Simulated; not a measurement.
## Molecular dynamics of LiScTl$_{2}$Cl$_{6}$

input.yaml

```yaml
crystal:
  lattice:
    - [10.251654, 0.0, 0.0]
    - [0.0, 10.251654, 0.0]
    - [0.0, 0.0, 10.251654]
  atoms:
    - { symbol: Li, position: [0.54239491, 0.50652157, 0.51278452] }
    - { symbol: Sc, position: [0.0123676, -0.02566857, 0.0040258] }
    - { symbol: Tl, position: [0.2484113, 0.26228261, 0.24910597] }
    - { symbol: Tl, position: [0.73448281, 0.73407276, 0.76823525] }
    - { symbol: Cl, position: [0.24661943, 0.50628782, 0.48888309] }
    - { symbol: Cl, position: [0.77869894, 0.49252677, 0.54708639] }
    - { symbol: Cl, position: [0.55521886, 0.22714574, 0.47134849] }
    - { symbol: Cl, position: [0.46933513, 0.76070184, 0.52334747] }
    - { symbol: Cl, position: [0.53434004, 0.48091689, 0.25727769] }
    - { symbol: Cl, position: [0.49984518, 0.41942567, 0.7755876] }
    - { symbol: Li, position: [-0.03433761, -0.01436433, 0.49396446] }
    - { symbol: Sc, position: [0.49358268, 0.4660992, 0.01347408] }
    - { symbol: Tl, position: [0.75053542, 0.71230067, 0.23733301] }
    - { symbol: Tl, position: [0.2259145, 0.23218386, 0.75385426] }
    - { symbol: Cl, position: [0.73568933, -0.03189768, 0.4479372] }
    - { symbol: Cl, position: [0.27046101, 0.04272153, 0.52693129] }
    - { symbol: Cl, position: [0.0185001, 0.72559563, 0.52889784] }
    - { symbol: Cl, position: [0.0083487, 0.24648153, 0.5328666] }
    - { symbol: Cl, position: [0.00963673, -0.01841589, 0.25927827] }
    - { symbol: Cl, position: [-0.02287198, -0.00457355, 0.76573468] }
    - { symbol: Li, position: [-0.00946462, 0.44982302, 0.05786799] }
    - { symbol: Sc, position: [0.49410536, 0.00190917, 0.51634985] }
    - { symbol: Tl, position: [0.7348696, 0.1908795, 0.79311181] }
    - { symbol: Tl, position: [0.21913511, 0.73924628, 0.24847024] }
    - { symbol: Cl, position: [0.74601949, 0.49298912, 0.00890885] }
    - { symbol: Cl, position: [0.24414333, 0.46899415, 0.05425265] }
    - { symbol: Cl, position: [0.01811903, 0.21816084, -0.0008907] }
    - { symbol: Cl, position: [-0.01270233, 0.72442309, -0.00825265] }
    - { symbol: Cl, position: [0.01943025, 0.46926571, 0.76475379] }
    - { symbol: Cl, position: [-0.01504351, 0.51338818, 0.27169154] }
    - { symbol: Li, position: [0.52786723, -0.02107062, -0.00076405] }
    - { symbol: Sc, position: [0.02785652, 0.47956078, 0.52599389] }
    - { symbol: Tl, position: [0.27154804, 0.74870181, 0.7501328] }
    - { symbol: Tl, position: [0.76462991, 0.25255368, 0.23635927] }
    - { symbol: Cl, position: [0.25609462, -0.00018677, -0.00961096] }
    - { symbol: Cl, position: [0.76216605, -0.00521932, 0.0261699] }
    - { symbol: Cl, position: [0.48276589, 0.70651714, -0.02107796] }
    - { symbol: Cl, position: [0.5281263, 0.22294398, 0.06028995] }
    - { symbol: Cl, position: [0.50665578, 0.00926772, 0.75069754] }
    - { symbol: Cl, position: [0.45450663, -0.04539999, 0.25416667] }
basis:
  ecutwfc: 420.0
kpoints:
  mp_grid: { grid: [1, 1, 1] }
hamiltonian:
  xc: pbe
  dispersion: d3bj
scf:
  occupations: { method: fermi_dirac, width: 0.05 }
  lower_state_search: "off"
md:
  timestep: 1
  n_steps: 400
  ensemble: nvt_nose_hoover
  temperature: 1120.0
  initial_velocities: maxwell_boltzmann
  seed: 435008
  nose_hoover: { tau: 200.0, chain_length: 3 }
```

Run as:

```bash
$ dft run input.yaml --threads 4 --pin off --max-ram 10240MiB --backend cpu --events-out ev --progress --plain --runs-dir out
```

It goes on from the last frame of an earlier run, with new velocities.

Output, in part (warnings, step lines):

```
WARN: dispersion: an atom stands within reach of a switch of its C6 between two reference coordination numbers of its element: through that C6 alone, e_disp changes by 0.025 eV or more while the distances to its neighbours run over a stretch of 0.05 Å that contains this geometry (sites counted from …
md step     0: t =     0.00 fs  T =  1120.0 K  F+E_penalty+E_count = -126896.15013630 eV  E_kin = 5.646077 eV  conserved = -126890.50405955 eV  (8 SCF iters)
md step     1: t =     1.00 fs  T =  1125.6 K  F+E_penalty+E_count = -126896.17819956 eV  E_kin = 5.674155 eV  conserved = -126890.50404488 eV  (7 SCF iters)
md step     2: t =     2.00 fs  T =  1130.1 K  F+E_penalty+E_count = -126896.20110049 eV  E_kin = 5.697073 eV  conserved = -126890.50402598 eV  (7 SCF iters)
md step     3: t =     3.00 fs  T =  1133.7 K  F+E_penalty+E_count = -126896.21900397 eV  E_kin = 5.714992 eV  conserved = -126890.50400589 eV  (7 SCF iters)
md step     4: t =     4.00 fs  T =  1136.3 K  F+E_penalty+E_count = -126896.23210280 eV  E_kin = 5.728104 eV  conserved = -126890.50398582 eV  (7 SCF iters)
md step     5: t =     5.00 fs  T =  1138.0 K  F+E_penalty+E_count = -126896.24060161 eV  E_kin = 5.736612 eV  conserved = -126890.50396483 eV  (3 SCF iters)
md step     6: t =     6.00 fs  T =  1138.8 K  F+E_penalty+E_count = -126896.24470058 eV  E_kin = 5.740714 eV  conserved = -126890.50394527 eV  (3 SCF iters)
md step     7: t =     7.00 fs  T =  1138.7 K  F+E_penalty+E_count = -126896.24458562 eV  E_kin = 5.740596 eV  conserved = -126890.50392726 eV  (2 SCF iters)
[... lines left out ...]
```

The steps, from the saved trajectory:

```
time (fs)  T (K)  potential energy less start (eV)  conserved less start (meV/atom)
        0   1120                             0.000                             0.00
       13   1122                            -0.011                             0.00
       26    994                             0.634                             0.01
       39    849                             1.371                             0.01
       52    774                             1.762                             0.02
       65    803                             1.637                             0.01
       78    876                             1.305                             0.01
       91    900                             1.229                             0.01
      104    881                             1.379                             0.01
      117    853                             1.583                             0.01
      130    884                             1.501                             0.02
      143    927                             1.370                             0.01
      156    862                             1.792                             0.02
      169    842                             1.990                             0.01
      182    835                             2.128                             0.02
      195    878                             2.028                             0.02
      208    959                             1.746                             0.02
      221   1047                             1.436                             0.01
      234   1037                             1.624                             0.02
      247    977                             2.049                             0.02
      260    947                             2.307                             0.02
      273    943                             2.427                             0.03
      286   1012                             2.174                             0.03
      299   1108                             1.781                             0.02
      312   1120                             1.808                             0.02
      325   1076                             2.098                             0.02
      338    976                             2.666                             0.02
      351    878                             3.208                             0.03
      364    927                             3.010                             0.03
      377   1034                             2.528                             0.03
      390   1079                             2.359                             0.02
```

All steps were run. The conserved energy stayed within 0.033 meV per atom of its start (net change 0.022 meV per atom), so the integration is sound. The mean temperature of the second half is 10 % below the set value. A run of 0.4 ps of so small a system gives no equilibrium averages. Limits of this set-up: coarse k mesh.

Mean squared displacements from the first frame to the last, about the centre of mass: Li 1.12 Å², Sc 0.17 Å², Tl 0.63 Å², Cl 0.82 Å².

Last frame:

```xyz
40
Lattice="10.2517 0.0000 0.0000 0.0000 10.2517 0.0000 0.0000 0.0000 10.2517" Properties=species:S:1:pos:R:3
Li 4.787 5.075 5.203
Sc -0.085 0.152 0.086
Tl 2.764 1.633 2.760
Tl 7.625 7.590 7.788
Cl 2.598 4.948 5.269
Cl 7.454 4.924 4.503
Cl 5.351 2.311 5.755
Cl 5.342 7.329 5.380
Cl 4.157 4.118 2.435
Cl 5.413 4.972 7.682
Li 0.551 -0.072 4.802
Sc 4.803 4.576 -0.037
Tl 7.904 7.842 2.827
Tl 2.296 2.739 7.668
Cl 7.851 -0.391 5.611
Cl 2.832 0.409 5.429
Cl 0.643 7.832 4.864
Cl 0.379 2.476 4.579
Cl -0.252 0.053 2.589
Cl 0.264 0.163 7.958
Li 0.126 5.716 -0.587
Sc 5.271 -0.212 5.155
Tl 7.330 2.947 7.847
Tl 3.268 7.011 2.513
Cl 7.191 4.339 0.290
Cl 2.459 5.257 -0.786
Cl 0.232 2.496 0.055
Cl -0.296 7.788 -0.032
Cl -0.535 4.603 7.298
Cl 0.177 4.849 2.474
Li 4.993 -0.442 0.253
Sc 0.189 4.697 4.998
Tl 2.446 7.659 7.736
Tl 7.260 2.591 2.911
Cl 2.709 -0.755 0.611
Cl 7.698 0.279 0.051
Cl 5.390 7.163 0.236
Cl 4.117 2.152 -0.592
Cl 4.742 -0.680 7.634
Cl 5.207 -0.168 2.779
```

The run took 5.5 min on 4 threads of AMD EPYC 9R45 96-Core Processor (Zen 5) (shared host), peak memory 1.2 GiB.
